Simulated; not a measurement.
# MnH2O2: magnetic order and moments

Aim, for MnH2O2: find which magnetic order is lowest.

Computed with an electronic-structure code (DFT PBE, scalar-relativistic, plane waves, PAW for the base; runs at other levels say so in their headings and inputs, unless a step's input says otherwise).

1 further run of the same task is left out (it didn't finish).

**1. The system as given**

It takes space group P3m1 (No. 156, trigonal). The conventional cell has a = 3.607 Å, b = 3.607 Å, c = 4.468 Å, α = 90.00°, β = 90.00°, γ = 120.00°. Mn (site symmetry 3m) is surrounded by 3 H at 2.09 Å and 6 O at 2.23 to 2.32 Å. H (site symmetry 3m) is surrounded by 1 O at 0.99 Å. H (site symmetry 3m) is surrounded by 1 O at 0.98 Å. Around O (site symmetry 3m) lie 1 H at 0.99 Å. O (site symmetry 3m) has 1 H at 0.98 Å as nearest neighbours.

Coordinates:

```
CELL_PARAMETERS angstrom
3.60676 0.00000 0.00000
-1.80338 3.12355 0.00000
0.00000 0.00000 4.46754
ATOMIC_POSITIONS crystal
Mn 0.33333 0.66667 0.97724
H 0.00000 0.00000 0.01704
H 0.66667 0.33333 0.42546
O 0.00000 0.00000 0.79579
O 0.66667 0.33333 0.20694
```

The structure comes from the Materials Project (structure only); it is used as listed.

**2. The base run, which the others are set against**

Contents of input.yaml:

```yaml
crystal:
  lattice:
    - [3.6067629179, 0.0, 0.0]
    - [-1.803381459, 3.1235483124, 0.0]
    - [0.0, 0.0, 4.467537]
  atoms:
    - { symbol: Mn, position: [0.33333333, 0.66666667, 0.977243], spin: 4.5 }
    - { symbol: H, position: [0.0, 0.0, 0.017037] }
    - { symbol: H, position: [0.66666667, 0.33333333, 0.425462] }
    - { symbol: O, position: [0.0, 0.0, 0.795794] }
    - { symbol: O, position: [0.66666667, 0.33333333, 0.206939] }
basis:
  ecutwfc: 420
kpoints:
  mp_grid: { grid: [12, 12, 6] }
hamiltonian:
  xc: pbe
scf:
  occupations: { method: gaussian, width: 0.02 }
output:
  forces: true
  stress: true
  eigenvalues: true
  populations: true
magnetization:
  spin_polarized: true
```

Its results, from an earlier run: -1012.9952 eV/atom at zero smearing, pressure -0.88 GPa, largest force 0.147 eV/Å, gap on the mesh 0.77 eV, site moments Mn +4.09, O +0.05 μB, in 12 SCF cycles and 34 s.

**3. Start: no spin polarisation, with U = 4 eV**

Contents of input.yaml:

```yaml
crystal:
  lattice:
    - [3.6067629179, 0.0, 0.0]
    - [-1.803381459, 3.1235483124, 0.0]
    - [0.0, 0.0, 4.467537]
  atoms:
    - { symbol: Mn, position: [0.3333333333, 0.6666666667, 0.977243] }
    - { symbol: H, position: [0.0, 0.0, 0.017037] }
    - { symbol: H, position: [0.6666666667, 0.3333333333, 0.425462] }
    - { symbol: O, position: [0.0, 0.0, 0.795794] }
    - { symbol: O, position: [0.6666666667, 0.3333333333, 0.206939] }
basis:
  ecutwfc: 420
kpoints:
  mp_grid: { grid: [12, 12, 6] }
hamiltonian:
  xc: pbe
  hubbard: { sites: [{ species: Mn, l: d, u_eff: 4.0 }] }
scf:
  occupations: { method: gaussian, width: 0.05 }
output:
  forces: true
  stress: true
  eigenvalues: true
  write_density: true
  write_potential: true
  elf: true
  volumetric_format: npy
```

The run is started by

```sh
dft run input.yaml --threads 1 --pin off --max-ram 2560MiB --backend cpu --events-out ev --progress --plain --runs-dir out
```

Standard output:

```text
Warning: RAYON_NUM_THREADS=1 ignored (pool sized by the plan → 1); use --threads N
Mn: projections on atomic orbitals take those of the free atom [Ne] 3s2 3p6 3d5 4s2, of charge +0.00 (hamiltonian.pseudopotentials.projection_atoms); the dataset's partial waves leave at most 9.0e-7 of an orbital's norm unspanned inside its sphere
H: projections on atomic orbitals take those of the free atom 1s1, of charge +0.00 (hamiltonian.pseudopotentials.projection_atoms); the dataset's partial waves leave at most 1.2e-11 of an orbital's norm unspanned inside its sphere
O: projections on atomic orbitals take those of the free atom [He] 2s2 2p4, of charge +0.00 (hamiltonian.pseudopotentials.projection_atoms); the dataset's partial waves leave at most 1.9e-8 of an orbital's norm unspanned inside its sphere
Engine: dft, aarch64-unknown-linux-gnu
Pseudopotentials: kind: paw
Pseudopotential: Mn, paw, valence charge 15, recommended cutoff 420 eV (normal), Mn.paw
Pseudopotential: H, paw, valence charge 1, recommended cutoff 420 eV (normal), H.paw
Pseudopotential: O, paw, valence charge 6, recommended cutoff 420 eV (normal), O.paw
Functional definition: PBE
  parameter kappa = 0.804
  parameter beta = 0.06672455060314922
  exchange = pbe_x(kappa = kappa, mu = beta*pi^2/3)
  correlation = pbe_c(beta = beta)
Crystal: 5 atoms, lattice volume = 50.331 Å³
Basis set: ecut = 420 eV, 987 PW (Γ), exchange–correlation on 50×50×60 points (8 copies of the dense FFT grid, shifted against one another)
Bands: 20, of which v1, the nominal top of the filled ones, is band 15 counted from 1 (14 counted from 0)
Symmetry: 6 space group operations
Space group: P3m1 (ITA 156), of the structure as read, at distance tolerance 3.7e-5 Å
k-points: 100 of 864 (time reversal used)
Non-local potential: Mn, projectors of the file, l = 0: 3, l = 1: 2, l = 2: 3, l = 3: 1
Non-local potential: H, projectors of the file, l = 0: 2, l = 1: 1
Non-local potential: O, projectors of the file, l = 0: 2, l = 1: 2, l = 2: 1
PAW form: soft (Blöchl's): semilocal exchange-correlation on the pseudo side does not see the compensation charge
PAW one-centre angular grid: Mn, 590 points (default); XC on 64 Gauss nodes
PAW one-centre angular grid: H, 110 points (default); XC on 64 Gauss nodes
PAW one-centre angular grid: O, 110 points (default); XC on 64 Gauss nodes
Initial density: superposition of atomic densities (chi_scale 0.1, normalization cell, long waves of neutral atoms under a Hubbard term (reshape's long-wave potential 0.06 eV rms, cloud 2.05 Å wide))
Initial wavefunctions: pseudopotential atomic-orbital guess
Functional: x = pbe(κ = 0.804, μ = 0.2195149727645171), c = pbe(β = 0.06672455060314922)
SCF iter   1: F=—  HF=-5071.617134 eV  |F-HF|=—  |Δ(HF+E_count)|=         —  Δρ=6.11e-1  dr2=2.04e2  ethr=3.10e-3  ⟨swp⟩=5.0  Hψ=8378  notcnv=0
preconditioner: auto → LDOS  [metal: Δε(μ)=0.007 eV  Ē_g=10.735 eV  σ=0.050 eV  W_gap=0.08  n_scr=20 (ndim 8)  ℏωp=24.0 eV  f_vac=0.025  D(μ)=3.00/eV (n_scr^D=22)  β→1.0]
SCF iter   2: F=—  HF=-5239.287283 eV  |F-HF|=—  |Δ(HF+E_count)|=    1.68e2  Δρ=1.16e0  dr2=5.67e2  ethr=3.10e-3  ⟨swp⟩=11.3  Hψ=11621  notcnv=0  defer=120  recentre
SCF iter   3: F=—  HF=-5078.015320 eV  |F-HF|=—  |Δ(HF+E_count)|=    1.61e2  Δρ=5.59e-1  dr2=1.65e2  ethr=3.10e-3  ⟨swp⟩=7.2  Hψ=8738  notcnv=0  defer=106
SCF iter   4: F=—  HF=-5063.229282 eV  |F-HF|=—  |Δ(HF+E_count)|=    1.48e1  Δρ=2.58e-1  dr2=3.00e1  ethr=3.10e-3  ⟨swp⟩=4.5  Hψ=5658  notcnv=0  defer=90
SCF iter   5: F=—  HF=-5060.475819 eV  |F-HF|=—  |Δ(HF+E_count)|=    2.75e0  Δρ=1.46e-1  dr2=7.98e0  ethr=3.10e-3  ⟨swp⟩=3.7  Hψ=5066  notcnv=0  defer=100
SCF iter   6: F=—  HF=-5060.136718 eV  |F-HF|=—  |Δ(HF+E_count)|=   3.39e-1  Δρ=9.21e-2  dr2=2.76e0  ethr=3.10e-3  ⟨swp⟩=3.4  Hψ=4065  notcnv=0  defer=100
SCF iter   7: F=—  HF=-5059.824596 eV  |F-HF|=—  |Δ(HF+E_count)|=   3.12e-1  Δρ=4.75e-2  dr2=7.31e-1  ethr=3.10e-3  ⟨swp⟩=4.1  Hψ=4912  notcnv=0  defer=100
SCF iter   8: F=—  HF=-5059.972009 eV  |F-HF|=—  |Δ(HF+E_count)|=   1.47e-1  Δρ=3.10e-2  dr2=5.93e-1  ethr=2.52e-3  ⟨swp⟩=2.1  Hψ=3214  notcnv=0  defer=100
SCF iter   9: F=—  HF=-5060.119496 eV  |F-HF|=—  |Δ(HF+E_count)|=   1.47e-1  Δρ=3.98e-2  dr2=1.01e0  ethr=2.05e-3  ⟨swp⟩=2.7  Hψ=2430  notcnv=0  defer=100
SCF iter  10: F=—  HF=-5060.004829 eV  |F-HF|=—  |Δ(HF+E_count)|=   1.15e-1  Δρ=2.05e-2  dr2=2.24e-1  ethr=2.05e-3  ⟨swp⟩=2.0  Hψ=3204  notcnv=0  defer=100
SCF iter  11: F=—  HF=-5059.995870 eV  |F-HF|=—  |Δ(HF+E_count)|=   8.96e-3  Δρ=1.20e-2  dr2=3.26e-2  ethr=7.72e-4  ⟨swp⟩=3.9  Hψ=3191  notcnv=0  defer=100
SCF iter  12: F=—  HF=-5060.003631 eV  |F-HF|=—  |Δ(HF+E_count)|=   7.76e-3  Δρ=7.61e-3  dr2=1.30e-2  ethr=1.12e-4  ⟨swp⟩=2.2  Hψ=3007  notcnv=0  defer=100
SCF iter  13: F=—  HF=-5060.016627 eV  |F-HF|=—  |Δ(HF+E_count)|=   1.30e-2  Δρ=5.26e-3  dr2=2.89e-3  ethr=4.48e-5  ⟨swp⟩=2.7  Hψ=3421  notcnv=0  defer=100
SCF iter  14: F=—  HF=-5060.019084 eV  |F-HF|=—  |Δ(HF+E_count)|=   2.46e-3  Δρ=5.32e-3  dr2=2.31e-3  ethr=9.98e-6  ⟨swp⟩=2.2  Hψ=3254  notcnv=0  defer=100
SCF iter  15: F=—  HF=-5060.023088 eV  |F-HF|=—  |Δ(HF+E_count)|=   4.00e-3  Δρ=4.01e-3  dr2=1.53e-3  ethr=7.95e-6  ⟨swp⟩=2.3  Hψ=3098  notcnv=0  defer=100
SCF iter  16: F=—  HF=-5060.025948 eV  |F-HF|=—  |Δ(HF+E_count)|=   2.86e-3  Δρ=2.95e-3  dr2=9.84e-4  ethr=5.29e-6  ⟨swp⟩=2.4  Hψ=2710  notcnv=0  defer=100
SCF iter  17: F=—  HF=-5060.027688 eV  |F-HF|=—  |Δ(HF+E_count)|=   1.74e-3  Δρ=1.99e-3  dr2=6.06e-4  ethr=3.39e-6  ⟨swp⟩=2.3  Hψ=3351  notcnv=0  defer=100
SCF iter  18: F=—  HF=-5060.028122 eV  |F-HF|=—  |Δ(HF+E_count)|=   4.34e-4  Δρ=1.68e-3  dr2=4.45e-4  ethr=2.09e-6  ⟨swp⟩=2.0  Hψ=2615  notcnv=0  defer=100
SCF iter  19: F=—  HF=-5060.028156 eV  |F-HF|=—  |Δ(HF+E_count)|=   3.44e-5  Δρ=1.48e-3  dr2=3.16e-4  ethr=1.53e-6  ⟨swp⟩=1.8  Hψ=2474  notcnv=0  defer=100
SCF iter  20: F=—  HF=-5060.028263 eV  |F-HF|=—  |Δ(HF+E_count)|=   1.07e-4  Δρ=1.26e-3  dr2=1.83e-4  ethr=1.09e-6  ⟨swp⟩=2.1  Hψ=2327  notcnv=0  defer=100
SCF iter  21: F=—  HF=-5060.028663 eV  |F-HF|=—  |Δ(HF+E_count)|=   3.99e-4  Δρ=9.94e-4  dr2=9.84e-5  ethr=6.32e-7  ⟨swp⟩=2.4  Hψ=2945  notcnv=0  defer=100
SCF iter  22: F=—  HF=-5060.028933 eV  |F-HF|=—  |Δ(HF+E_count)|=   2.71e-4  Δρ=7.02e-4  dr2=3.86e-5  ethr=3.39e-7  ⟨swp⟩=2.3  Hψ=2934  notcnv=0  defer=100
SCF iter  23: F=—  HF=-5060.029071 eV  |F-HF|=—  |Δ(HF+E_count)|=   1.37e-4  Δρ=5.62e-4  dr2=2.55e-5  ethr=1.33e-7  ⟨swp⟩=2.3  Hψ=3138  notcnv=0  defer=100
SCF iter  24: F=—  HF=-5060.029212 eV  |F-HF|=—  |Δ(HF+E_count)|=   1.41e-4  Δρ=3.95e-4  dr2=1.49e-5  ethr=8.78e-8  ⟨swp⟩=2.3  Hψ=2898  notcnv=0  defer=100
SCF iter  25: F=—  HF=-5060.029282 eV  |F-HF|=—  |Δ(HF+E_count)|=   7.04e-5  Δρ=2.18e-4  dr2=5.14e-6  ethr=5.14e-8  ⟨swp⟩=2.0  Hψ=2814  notcnv=0  defer=100
SCF iter  26: F=—  HF=-5060.029300 eV  |F-HF|=—  |Δ(HF+E_count)|=   1.73e-5  Δρ=1.24e-4  dr2=1.94e-6  ethr=1.77e-8  ⟨swp⟩=2.3  Hψ=2948  notcnv=0  defer=100
SCF iter  27: F=—  HF=-5060.029304 eV  |F-HF|=—  |Δ(HF+E_count)|=   4.01e-6  Δρ=8.69e-5  dr2=1.18e-6  ethr=6.70e-9  ⟨swp⟩=2.7  Hψ=3349  notcnv=0  defer=100
SCF iter  28: F=—  HF=-5060.029305 eV  |F-HF|=—  |Δ(HF+E_count)|=   1.36e-6  Δρ=6.66e-5  dr2=6.88e-7  ethr=4.06e-9  ⟨swp⟩=2.5  Hψ=2821  notcnv=0  defer=100
SCF iter  29: F=—  HF=-5060.029306 eV  |F-HF|=—  |Δ(HF+E_count)|=   6.64e-7  Δρ=5.66e-5  dr2=5.32e-7  ethr=2.37e-9  ⟨swp⟩=2.4  Hψ=2799  notcnv=0  defer=100
SCF iter  30: F=—  HF=-5060.029306 eV  |F-HF|=—  |Δ(HF+E_count)|=   4.66e-7  Δρ=4.58e-5  dr2=3.60e-7  ethr=1.83e-9  ⟨swp⟩=1.7  Hψ=2127  notcnv=0  defer=100
SCF iter  31: F=—  HF=-5060.029307 eV  |F-HF|=—  |Δ(HF+E_count)|=   4.02e-7  Δρ=3.37e-5  dr2=1.73e-7  ethr=1.24e-9  ⟨swp⟩=2.5  Hψ=2984  notcnv=0  defer=100
SCF iter  32: F=—  HF=-5060.029307 eV  |F-HF|=—  |Δ(HF+E_count)|=   1.85e-7  Δρ=3.10e-5  dr2=1.42e-7  ethr=3.45e-10  ⟨swp⟩=15.1  Hψ=16111  notcnv=0
SCF iter  33: F=—  HF=-5060.029307 eV  |F-HF|=—  |Δ(HF+E_count)|=   2.03e-7  Δρ=2.81e-5  dr2=1.26e-7  ethr=4.89e-10  ⟨swp⟩=1.6  Hψ=1980  notcnv=0
SCF iter  34: F=-5060.029307 eV  HF=-5060.029307 eV  |F-HF|=1.25e-7  |Δ(HF+E_count)|=   1.18e-7  Δρ=2.33e-5  dr2=9.31e-8  ethr=3.45e-10  ⟨swp⟩=8.0  Hψ=13542  notcnv=0
SCF 1 converged in 34 iterations: F = -5060.029307 eV  dr2 = 9.31e-8
SCF converged after 34 iterations
Free energy (F): -5060.029307 eV
Harris-Foulkes:  -5060.029307 eV  (|F-HF|=1.25e-7)
Internal energy: -5060.018288 eV  (E = F + TS)
E sigma→0 (E₀):  -5060.023798 eV
Entropy (-TS):   -0.011019 eV (-2.204 meV/atom)
Fermi energy:    5.059019 eV
--- Per-component energies (eV) ---
  E_band       = -436.230467
  E_kinetic    = 675.120508
  E_local      = -3630.359397  (includes V_loc(G=0)·N_el)
  E_nonlocal   = 347.780707
  E_hartree    = 1452.275731
  E_xc         = -274.115491
  E_vxc        = -350.017439  (∫ρ·V_xc dr)
  E_hubbard    = 1.935561  (on-site DFT+U / exact-exchange correction)
  E_vhub       = -7.087985  (the Hubbard potential's part of the band-sum identity)
  E_paw        = -1620.232504  (= ΣΔE_a)
  E_vpaw       = -376.219299  (= ΣTr[D̂ρ^β])
  E_aug_tail   = 0.002360  (compensation charges beyond the density's cutoff)
  E_ewald      = -2012.425763
  E_smearing   = -0.011019  (= −TS)
  E_closure    = 0.000000  (closes the sum)
  Σ components = -5060.029307   (vs F -5060.029307, Δ=0.00e0)
--- Forces (eV/Å), atoms counted from 1 ---
  atom   1  Mn     0.00000000    -0.00000000     0.47370702
  atom   2  H      0.00000000    -0.00000000     0.20035472
  atom   3  H     -0.00000000     0.00000000    -0.13316834
  atom   4  O      0.00000000    -0.00000000     0.64411435
  atom   5  O     -0.00000000     0.00000000    -1.18446230
  max |Σ_I F_I| component: 5.45e-4 eV/Å
--- Stress (GPa, compression-positive) ---
      -14.264978      -0.000000      -0.000000
       -0.000000     -14.264978       0.000000
       -0.000000       0.000000      -6.385095
  P = ⅓ Tr σ = -11.6384 GPa (-116.384 kbar)
--- Band table (eV; the first three rows and the last of 100) ---
  k-point 0: bands = ["-73.7791", "-42.5513", "-42.5444", "-42.5444", "-15.0557", "-13.7705", "-2.5243", "-0.2640", "0.8656", "0.8656", "2.6710", "2.6710", "3.3084", "3.3084", "5.0321", "6.8542", "7.9401", "7.9401", "10.7424", "15.3750"]
  k-point 1: bands = ["-73.7791", "-42.5513", "-42.5444", "-42.5444", "-15.0235", "-13.8096", "-2.4266", "-0.4748", "0.8868", "0.8868", "2.6470", "2.6470", "3.2984", "3.2984", "5.0882", "7.1913", "7.9548", "7.9548", "10.7343", "14.8176"]
  k-point 2: bands = ["-73.7791", "-42.5514", "-42.5444", "-42.5444", "-14.9523", "-13.8950", "-2.1547", "-0.9542", "0.9302", "0.9302", "2.5965", "2.5965", "3.2779", "3.2779", "5.1800", "7.9839", "7.9839", "8.0947", "10.3546", "14.1969"]
  k-point 99: bands = ["-73.7784", "-42.5537", "-42.5517", "-42.5499", "-14.5105", "-14.0121", "-1.9649", "-1.9046", "0.4575", "1.4745", "1.9235", "2.0088", "3.2997", "3.6637", "5.0759", "7.3100", "7.4401", "12.0473", "12.9326", "12.9669"]
Occupation matrices written to <dir>
```

Wall time 35 s (1 thread of Arm Neoverse V2, shared host); peak memory 0.43 GiB.

Density in a lattice plane of the grid's cell (edges 3.61 and 4.47 Å, at 0.333 of the third edge), which holds H and O.

Values in e/Å³, 12 rows by 10 columns:
```
0.19 0.30 0.32 0.23 0.13 0.08 0.08 0.08 0.08 0.11
0.20 0.32 0.34 0.24 0.12 0.06 0.03 0.03 0.04 0.09
0.15 0.26 0.28 0.18 0.09 0.04 0.02 0.02 0.03 0.07
0.08 0.13 0.14 0.10 0.05 0.03 0.03 0.03 0.03 0.04
0.04 0.05 0.05 0.04 0.03 0.04 0.07 0.08 0.05 0.03
0.03 0.02 0.02 0.02 0.04 0.13 0.38 0.47 0.18 0.06
0.04 0.02 0.02 0.03 0.09 0.34 1.23 1.62 0.52 0.13
0.08 0.03 0.03 0.06 0.19 0.77 2.32 2.80 1.16 0.29
0.14 0.07 0.06 0.10 0.35 1.71 5.14 5.92 2.71 0.55
0.18 0.13 0.13 0.15 0.40 1.86 5.52 6.32 2.93 0.61
0.18 0.23 0.26 0.19 0.26 0.73 1.77 2.05 1.01 0.34
0.18 0.31 0.36 0.23 0.16 0.20 0.31 0.33 0.24 0.16
```
Columns run along the first of these edges and rows up along the second, over one cell in 10 and 12 even steps from the bottom left corner. Atoms in the plane (fractional): H at (0.67, 0.43), O at (0.67, 0.21).

ELF in the same plane.

Ten even steps from '0' (0.01) to '9' (0.98):
```
00000000000111110000
11111110000000000000
12232211000000000001
23444321100000000001
23455432100000000001
23454432100000000001
12333321000000000000
01121100000011110000
00000000001356642000
00000000014799986300
00000000136899998520
00000001246899998531
10000001356889987642
21000012467777777754
21000013577754467775
21111113688753468875
11111112578876678874
11122111368887788752
00122100135777776531
00111100012345543200
```
Columns run along the first of these edges and rows up along the second, over one cell in 20 and 20 even steps from the bottom left corner. Atoms in the plane (fractional): H at (0.67, 0.43), O at (0.67, 0.21).

Both are smooth fields of the valence electrons: close to the nuclei they are not physical.

Outside the cores ELF peaks at 0.99 at H; 0.87 beside O, off the lines to its neighbours, 0.6 Å from O.

Read-out: -1012.0048 eV/atom at zero smearing, pressure -11.64 GPa, largest force 1.184 eV/Å and no gap on the mesh. The log warns that the count of filled bands differs between k-points.

[end of part 1 of 4]
